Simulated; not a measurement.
A first try at a formation energy from the elements of TePdSe and its elements, using the program, Python API.

`formation_tepdse.py`
```python
# -*- coding: utf-8 -*-
"""Formation energy of TePdSe from the elements, after relaxing cells and atoms."""

from collections import Counter
import warnings

import dft as az
import numpy as np

PHASES = {
    "TePdSe": (
        [(3.927442, 0.0, 0.0), (-1.963721, 3.401265, 0.0), (0.0, 0.0, 5.028894)],
        [
            ("Te", (0.0, 0.0, 0.730549)),
            ("Pd", (1 / 3, 2 / 3, 0.008911)),
            ("Se", (2 / 3, 1 / 3, 0.260541)),
        ],
    ),
    "Te": (
        [(4.454, 0.0, 0.0), (-2.227, 3.857277, 0.0), (0.0, 0.0, 5.924)],
        [
            ("Te", (0.269, 0.0, 1 / 3)),
            ("Te", (0.0, 0.269, 2 / 3)),
            ("Te", (0.731, 0.731, 0.0)),
        ],
    ),
    "Pd": (
        [(0.0, 1.9465, 1.9465), (1.9465, 0.0, 1.9465), (1.9465, 1.9465, 0.0)],
        [
            ("Pd", (0.0, 0.0, 0.0)),
        ],
    ),
    "Se": (
        [(4.3662, 0.0, 0.0), (-2.1831, 3.78124, 0.0), (0.0, 0.0, 4.9536)],
        [
            ("Se", (0.2254, 0.0, 1 / 3)),
            ("Se", (0.0, 0.2254, 2 / 3)),
            ("Se", (0.7746, 0.7746, 0.0)),
        ],
    ),
}


def build(vectors, sites):
    crystal = az.Crystal(lattice=az.Lattice.of(vectors))
    for symbol, position in sites:
        crystal = crystal.atom(symbol, position)
    return crystal


def ground_state(name, crystal):
    calc = (
        crystal.calculation()
        .functional("r2SCAN")
        .basis(650)  # a bare number is in eV
        .kpoints(spacing=0.33)
        .occupations("cold", width=0.05)  # fractional filling near the Fermi level
        .stress()
    )
    if name in {"Te", "Pd", "Se"}:
        calc = calc.functional("lda")
    calc = calc.relax(force_tolerance=0.03, max_steps=30, cell=True)
    return calc.run(threads=1, pin="off")


def counts(outcome):
    return Counter(site.symbol for site in outcome.lattice.sites)

def formation_energy(outcome, mu):
    n = counts(outcome)
    return (outcome.report["energy_sigma0_ev"] - sum(k * mu[element] for element, k in n.items())) / sum(n.values())


def volume_per_atom(outcome):
    return abs(np.linalg.det(outcome.lattice.cell_ang)) / len(outcome.lattice.sites)


def main():
    warnings.simplefilter("ignore", az.DeckWarning)

    phases = {name: build(*cell) for name, cell in PHASES.items()}

    done = {name: ground_state(name, crystal) for name, crystal in phases.items()}

    # energy of one atom in its reference phase
    references = {"Te": "Te", "Pd": "Pd", "Se": "Se"}
    mu = {element: done[name].report["energy_sigma0_ev"] / len(done[name].lattice.sites) for element, name in references.items()}

    target = done["TePdSe"]
    heat = formation_energy(target, mu)
    n = counts(target)
    print("cell content:", dict(n), " volume", round(volume_per_atom(target), 3), "A^3/atom")
    print("formation energy", round(heat, 4), "eV/atom,", round(heat * sum(n.values()), 4), "eV per cell")
    print("bound against the elements" if heat < 0 else "unbound against the elements")


if __name__ == "__main__":
    main()
```

`python formation_tepdse.py` gives:
```text
cell content: {<Element.TE: 'Te'>: 1, <Element.PD: 'Pd'>: 1, <Element.SE: 'Se'>: 1}  volume 22.6 A^3/atom
formation energy -134.8711 eV/atom, -404.6133 eV per cell
bound against the elements
```

The script ran to its end, but the result can't be trusted. Why?

The fault: the reference phases are run under another functional than the compound. Mended:

The script, `formation_tepdse.py`:
```python
# -*- coding: utf-8 -*-
"""Formation energy of TePdSe from the elements, after relaxing cells and atoms."""

from collections import Counter
import warnings

import dft as az
import numpy as np

PHASES = {
    "TePdSe": (
        [(3.927442, 0.0, 0.0), (-1.963721, 3.401265, 0.0), (0.0, 0.0, 5.028894)],
        [
            ("Te", (0.0, 0.0, 0.730549)),
            ("Pd", (1 / 3, 2 / 3, 0.008911)),
            ("Se", (2 / 3, 1 / 3, 0.260541)),
        ],
    ),
    "Te": (
        [(4.454, 0.0, 0.0), (-2.227, 3.857277, 0.0), (0.0, 0.0, 5.924)],
        [
            ("Te", (0.269, 0.0, 1 / 3)),
            ("Te", (0.0, 0.269, 2 / 3)),
            ("Te", (0.731, 0.731, 0.0)),
        ],
    ),
    "Pd": (
        [(0.0, 1.9465, 1.9465), (1.9465, 0.0, 1.9465), (1.9465, 1.9465, 0.0)],
        [
            ("Pd", (0.0, 0.0, 0.0)),
        ],
    ),
    "Se": (
        [(4.3662, 0.0, 0.0), (-2.1831, 3.78124, 0.0), (0.0, 0.0, 4.9536)],
        [
            ("Se", (0.2254, 0.0, 1 / 3)),
            ("Se", (0.0, 0.2254, 2 / 3)),
            ("Se", (0.7746, 0.7746, 0.0)),
        ],
    ),
}


def build(vectors, sites):
    crystal = az.Crystal(lattice=az.Lattice.of(vectors))
    for symbol, position in sites:
        crystal = crystal.atom(symbol, position)
    return crystal


def ground_state(name, crystal):
    calc = (
        crystal.calculation()
        .functional("r2SCAN")
        .basis(650)  # a bare number is in eV
        .kpoints(spacing=0.33)
        .occupations("cold", width=0.05)  # fractional filling near the Fermi level
        .stress()
    )
    calc = calc.relax(force_tolerance=0.03, max_steps=30, cell=True)
    return calc.run(threads=1, pin="off")


def counts(outcome):
    return Counter(site.symbol for site in outcome.lattice.sites)

def formation_energy(outcome, mu):
    n = counts(outcome)
    return (outcome.report["energy_sigma0_ev"] - sum(k * mu[element] for element, k in n.items())) / sum(n.values())


def volume_per_atom(outcome):
    return abs(np.linalg.det(outcome.lattice.cell_ang)) / len(outcome.lattice.sites)


def main():
    warnings.simplefilter("ignore", az.DeckWarning)

    phases = {name: build(*cell) for name, cell in PHASES.items()}

    done = {name: ground_state(name, crystal) for name, crystal in phases.items()}

    # energy of one atom in its reference phase
    references = {"Te": "Te", "Pd": "Pd", "Se": "Se"}
    mu = {element: done[name].report["energy_sigma0_ev"] / len(done[name].lattice.sites) for element, name in references.items()}

    target = done["TePdSe"]
    heat = formation_energy(target, mu)
    n = counts(target)
    print("cell content:", dict(n), " volume", round(volume_per_atom(target), 3), "A^3/atom")
    print("formation energy", round(heat, 4), "eV/atom,", round(heat * sum(n.values()), 4), "eV per cell")
    print("bound against the elements" if heat < 0 else "unbound against the elements")


if __name__ == "__main__":
    main()
```

With that change:

```console
$ python formation_tepdse.py
cell content: {<Element.TE: 'Te'>: 1, <Element.PD: 'Pd'>: 1, <Element.SE: 'Se'>: 1}  volume 22.6 A^3/atom
formation energy -0.3235 eV/atom, -0.9704 eV per cell
bound against the elements
```

What to keep in mind:
- For the metals among these phases the mesh is modest: differences between phases can be off by up to 40 meV an atom.
- The cells come from databases of deposited and of computed structures, and not all need be stable phases.
- The compound is the structure given, not necessarily its lowest; energies are at zero temperature, with no correction for gases. A semilocal functional's error on such energies is often 0.05 to 0.1 eV an atom, and 0.1 to 0.3 eV against gases such as O2 or F2.
- The whole script took 110 s on 1 thread of Intel(R) Xeon(R) 6975P-C (Granite Rapids), with other jobs on the host, peak memory 0.82 GiB.
